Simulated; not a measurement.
# AlN: stress in a strained cell

AlN is deformed so: equal xx and yy strain of -3 %. What stress and forces result, by LAPW, PAW and all-electron datasets made for the crystal?

Computed with an electronic-structure code (DFT LDA, scalar-relativistic, unless a step's input says otherwise).

## (1) The structure to begin with

The structure is cubic, space group Fm-3m (No. 225). Conventional cell: a = 3.956 Å, b = 3.956 Å, c = 3.956 Å, α = 90.00°, β = 90.00°, γ = 90.00°. Around Al (site symmetry m-3m) lie 6 N at 1.98 Å. N (site symmetry m-3m) is surrounded by 6 Al at 1.98 Å.

Structure file:

```cif
data_structure
_symmetry_space_group_name_H-M 'P 1'
_symmetry_Int_Tables_number 1
_cell_length_a 2.7973
_cell_length_b 2.7973
_cell_length_c 2.7973
_cell_angle_alpha 60.000
_cell_angle_beta 60.000
_cell_angle_gamma 60.000
_cell_volume 15.48
loop_
_atom_site_label
_atom_site_type_symbol
_atom_site_fract_x
_atom_site_fract_y
_atom_site_fract_z
_atom_site_occupancy
Al1 Al 0.00000 0.00000 0.00000 1
N1 N 0.50000 0.50000 0.50000 1
```

Atoms are numbered in the order of the input: Al1, N2.

## (2) After the deformation

Space group Fm-3m before, I4/mmm after.

## (3) Full-potential LAPW

Input file input.yaml:

```yaml
crystal:
  lattice:
    - [0.0, 1.91866, 1.978]
    - [1.91866, 0.0, 1.978]
    - [1.91866, 1.91866, 0.0]
  atoms:
    - { symbol: Al, position: [0.0, 0.0, 0.0] }
    - { symbol: "N", position: [0.5, 0.5, 0.5] }
kpoints:
  mp_grid: { grid: [10, 10, 10] }
  band_path:
    path:
      - [0.0, 0.0, 0.0]
      - [0.0, 0.5, 0.5]
      - [0.25, 0.75, 0.5]
      - [0.0, 0.5, 0.0]
      - [0.0, 0.0, 0.0]
      - [0.5, 0.5, 0.0]
      - [0.3676125, 0.6323875, 0.0]
      - [-0.3676125, 0.3676125, 0.0]
      - [0.0, 0.0, 0.0]
    npoints: 5
scf:
  occupations: { method: fermi_dirac, width: 0.02 }
hamiltonian:
  xc: lda
  pseudopotentials: { kind: all_electron, lapw: { basis_error: 0.001 } }
output:
  forces: true
  stress: true
  eigenvalues: true
```

On the command line:

```
> dft run input.yaml --threads 1 --pin off --max-ram 3072MiB --backend cpu --events-out ev --progress --plain --runs-dir out
```

The program printed, cut to the lines that bear on the results:

```text
LAPW: plane waves up to 9.812 Å⁻¹, error target 1.0e-3 eV per atom; small_component_spin mean_spin; N in spheres of 0.922 Å, 7 of its electrons in bands, Dirac shells []; Al in spheres of 0.997 Å, 11 of its electrons in bands, Dirac shells []
[...]
Pseudopotentials: kind: all_electron
Pseudopotential: Al, LAPW, valence charge 11, Koelling and Harmon's equation, gaussian nucleus
Pseudopotential: N, LAPW, valence charge 7, Koelling and Harmon's equation, gaussian nucleus
Functional definition: SPW92
[...]
Crystal: 2 atoms, lattice volume = 14.563 Å³
Basis set: ecut = 366.8089235800513 eV, 255 PW (Γ), exchange–correlation at level 2
Bands: 13, of which v1, the nominal top of the filled ones, is band 9 counted from 1 (8 counted from 0)
Symmetry: 16 space group operations
Space group: I4/mmm (ITA 139), of the structure as read, at distance tolerance 2.4e-5 Å
k-points: 102 of 1000
[...]
SCF iter   1: F=—  HF=-8067.780692 eV  |F-HF|=—  |Δ(HF+E_count)|=         —  Δρ=1.62e-1  dr2=3.62e0  ethr=2.01e-2  ⟨swp⟩=2.0  Hψ=9515  notcnv=0
[...]
the basis was enlarged: its passes take 24.7 KiB over the memory plan, 1 of 1 planned eigensolver slots
[...]
SCF iter   7: F=-8065.759353 eV  HF=-8065.759353 eV  |F-HF|=3.27e-11  |Δ(HF+E_count)|=   1.67e-8  Δρ=1.62e-6  dr2=1.43e-10  ethr=3.26e-10  ⟨swp⟩=2.0  Hψ=3573  notcnv=0
[...]
NSCF: frozen V_eff on 41 k-points
SCF converged after 7 iterations
Free energy (F): -8065.759353 eV
[...]
E sigma→0 (E₀):  -8065.759353 eV
Fermi energy:    17.518102 eV
[...]
--- Forces (eV/Å), atoms counted from 1 ---
  atom   1  Al     0.00000000     0.00000000    -0.00000000
  atom   2  N      0.00000000    -0.00000000     0.00000000
[...]
--- Stress (GPa, compression-positive) ---
       40.459834       0.000000       0.000000
        0.000000      40.459834       0.000000
        0.000000       0.000000      24.759711
  P = ⅓ Tr σ = 35.2265 GPa (352.265 kbar)
--- Band table (eV; the first three rows and the last of 102) ---
  k-point 0: bands = ["-355.6701", "-85.6558", "-47.8530", "-47.8351", "-47.8351", "-3.5855", "14.9603", "14.9603", "15.1581", "22.7001", "27.1653", "27.6111", "27.6111"]
[...]
```

It took 5.7 s on 1 thread of Intel Xeon 6975P-C (Granite Rapids), shared host; peak memory 0.33 GiB.

In short: pressure 35.23 GPa; gap 4.73 eV, indirect from Γ to X.

## (4) PAW with frozen cores

Input file input.yaml:

```yaml
crystal:
  lattice:
    - [0.0, 1.91866, 1.978]
    - [1.91866, 0.0, 1.978]
    - [1.91866, 1.91866, 0.0]
  atoms:
    - { symbol: Al, position: [0.0, 0.0, 0.0] }
    - { symbol: "N", position: [0.5, 0.5, 0.5] }
kpoints:
  mp_grid: { grid: [10, 10, 10] }
scf:
  occupations: { method: fermi_dirac, width: 0.02 }
hamiltonian:
  xc: lda
  pseudopotentials: { kind: paw }
output:
  forces: true
  stress: true
  eigenvalues: true
  efg: { contact_densities: true }
```

On the command line:

```
> dft run input.yaml --threads 1 --pin off --max-ram 3072MiB --backend cpu --events-out ev --progress --plain --runs-dir out
```

The program printed, cut to the lines that bear on the results:

```text
[...]
Pseudopotentials: kind: paw
Pseudopotential: Al, paw, valence charge 3, recommended cutoff 420 eV (normal)
Pseudopotential: N, paw, valence charge 5, recommended cutoff 420 eV (normal)
[... 1 set-up line as earlier in the session ...]
[...]
Crystal: 2 atoms, lattice volume = 14.563 Å³
Basis set: ecut = 420 eV, 283 PW (Γ)
Bands: 8, of which v1, the nominal top of the filled ones, is band 4 counted from 1 (3 counted from 0)
[... 2 set-up lines as earlier in the session ...]
k-points: 102 of 1000
[...]
SCF iter   1: F=—  HF=-889.500244 eV  |F-HF|=—  |Δ(HF+E_count)|=         —  Δρ=1.28e-2  dr2=2.30e-2  ethr=1.77e-3  ⟨swp⟩=5.0  Hψ=5970  notcnv=0
[...]
SCF iter   6: F=-889.492250 eV  HF=-889.492250 eV  |F-HF|=2.52e-11  |Δ(HF+E_count)|=  8.99e-10  Δρ=1.11e-6  dr2=7.37e-11  ethr=1.78e-11  ⟨swp⟩=2.0  Hψ=3521  notcnv=0
[...]
E sigma→0 (E₀):  -889.492250 eV
Fermi energy:    15.319291 eV
[...]
--- Forces (eV/Å), atoms counted from 1 ---
  atom   1  Al    -0.00000000     0.00000000     0.00000000
  atom   2  N      0.00000000     0.00000000     0.00000000
[...]
--- Stress (GPa, compression-positive) ---
       40.417514       0.000000       0.000000
        0.000000      40.417514       0.000000
        0.000000       0.000000      24.867229
  P = ⅓ Tr σ = 35.2341 GPa (352.341 kbar)
--- PAW observables at the nuclei: V_zz in 10²¹ V/m², potentials from the cell's mean, atoms counted from 1 ---
  atom   1  Al V_zz =    +1.238345   η = 0.0000   by run symmetry: allowed
            electrostatic potential = -1237.266926 V   contact ρ = 9978.994896 e/Å³
  atom   2  N  V_zz =    +0.437053   η = 0.0000   by run symmetry: allowed
            electrostatic potential = -522.715005 V   contact ρ = 1388.169538 e/Å³
--- Band table (eV; the first three rows and the last of 102) ---
  k-point 0: bands = ["-5.7620", "12.7715", "12.7715", "12.9696", "20.4993", "24.9045", "25.3502", "25.3502"]
[...]
```

Run time: 1 s. Hardware: 1 thread of Intel Xeon 6975P-C (Granite Rapids), shared host; peak memory 0.34 GiB.

Read from it: pressure 35.23 GPa; gap on the k mesh 4.71 eV; Vzz Al1 1.24 (η = 0.00), N2 0.44 (η = 0.00) (10²¹ V/m²).

## (5) Datasets made for this crystal

input.yaml, as its differences from that of step 4:

```diff
@@ -14,3 +14,3 @@
   xc: lda
-  pseudopotentials: { kind: paw }
+  pseudopotentials: { kind: all_electron, datasets: crystal }
 output:
```

On the command line:

```
> dft run input.yaml --threads 1 --pin off --max-ram 3072MiB --backend cpu --events-out ev --progress --plain --runs-dir out
```

The program printed, cut to the lines that bear on the results:

```text
[...]
[... 1 set-up line as earlier in the session ...]
Pseudopotential: Al, paw, valence charge 11, recommended cutoff 420 eV (normal), Koelling and Harmon's equation, gaussian nucleus
Pseudopotential: N, paw, valence charge 5, recommended cutoff 420 eV (normal), Koelling and Harmon's equation, gaussian nucleus
[... 1 set-up line as earlier in the session ...]
[...]
Crystal: 2 atoms, lattice volume = 14.563 Å³
Basis set: ecut = 420 eV, 283 PW (Γ)
Bands: 8, of which v1, the nominal top of the filled ones, is band 4 counted from 1 (3 counted from 0)
[... 2 set-up lines as earlier in the session ...]
k-points: 102 of 1000
[...]
SCF iter   1: F=—  HF=-8067.476817 eV  |F-HF|=—  |Δ(HF+E_count)|=         —  Δρ=1.96e-1  dr2=5.50e0  ethr=7.18e-2  ⟨swp⟩=2.1  Hψ=4710  notcnv=0
[...]
--- Forces (eV/Å), atoms counted from 1 ---
  atom   1  Al    -0.00000000     0.00000000    -0.00000000
  atom   2  N      0.00000000     0.00000000     0.00000000
[...]
--- Stress (GPa, compression-positive) ---
       40.459916       0.000000       0.000000
        0.000000      40.459916       0.000000
        0.000000       0.000000      24.758571
  P = ⅓ Tr σ = 35.2261 GPa (352.261 kbar)
  It holds what live shells' own plane waves past their cutoff add
--- PAW observables at the nuclei: V_zz in 10²¹ V/m², potentials from the cell's mean, atoms counted from 1 ---
  atom   1  Al V_zz =    +1.280515   η = 0.0000   by run symmetry: allowed
            electrostatic potential = -1233.915436 V   contact ρ = 9984.941028 e/Å³
  atom   2  N  V_zz =    +0.440522   η = 0.0000   by run symmetry: allowed
            electrostatic potential = -520.609952 V   contact ρ = 1388.419375 e/Å³
--- Band table (eV; the first three rows and the last of 102) ---
  k-point 0: bands = ["-3.5854", "14.9604", "14.9604", "15.1582", "22.7002", "27.1654"]
[...]
```

It took 3.6 s on 1 thread of Intel Xeon 6975P-C (Granite Rapids), shared host; peak memory 0.45 GiB.

This run gives: pressure 35.23 GPa; gap on the k mesh 4.73 eV; Vzz Al1 1.28 (η = 0.00), N2 0.44 (η = 0.00) (10²¹ V/m²).

## (6) Stress and forces compared

Stress (GPa, compression positive):

| method | xx | yy | zz | yz | xz | xy |
| --- | --- | --- | --- | --- | --- | --- |
| LAPW | 40.46 | 40.46 | 24.76 | 0.00 | 0.00 | 0.00 |
| PAW | 40.42 | 40.42 | 24.87 | 0.00 | 0.00 | 0.00 |
| crystal datasets | 40.46 | 40.46 | 24.76 | 0.00 | 0.00 | 0.00 |

```
          method  pressure (GPa)  gap on the k mesh (eV)  Vzz Al1 (10²¹ V/m²)  Vzz N2 (10²¹ V/m²)  SCF cycles, all passes
            LAPW           35.23                    4.73                    –                   –                       7
             PAW           35.23                    4.71                 1.24                0.44                       6
crystal datasets           35.23                    4.73                 1.28                0.44                       7
```

## (7) Outcome

| quantity | value |
| --- | --- |
| pressure | LAPW 35.23, PAW 35.23, crystal datasets 35.23 GPa |
| largest shear or deviatoric stress (LAPW) | 10.47 GPa |

In words: The largest part of the stress beyond the pressure is 10.47 GPa in size, in the zz component; the atoms are carried along and not relaxed. No run of the undeformed cell stands beside it, so the pressure holds what the given cell had before the change. PAW: stress within 0.11 GPa of LAPW. Crystal datasets: stress within 0.01 GPa of LAPW.
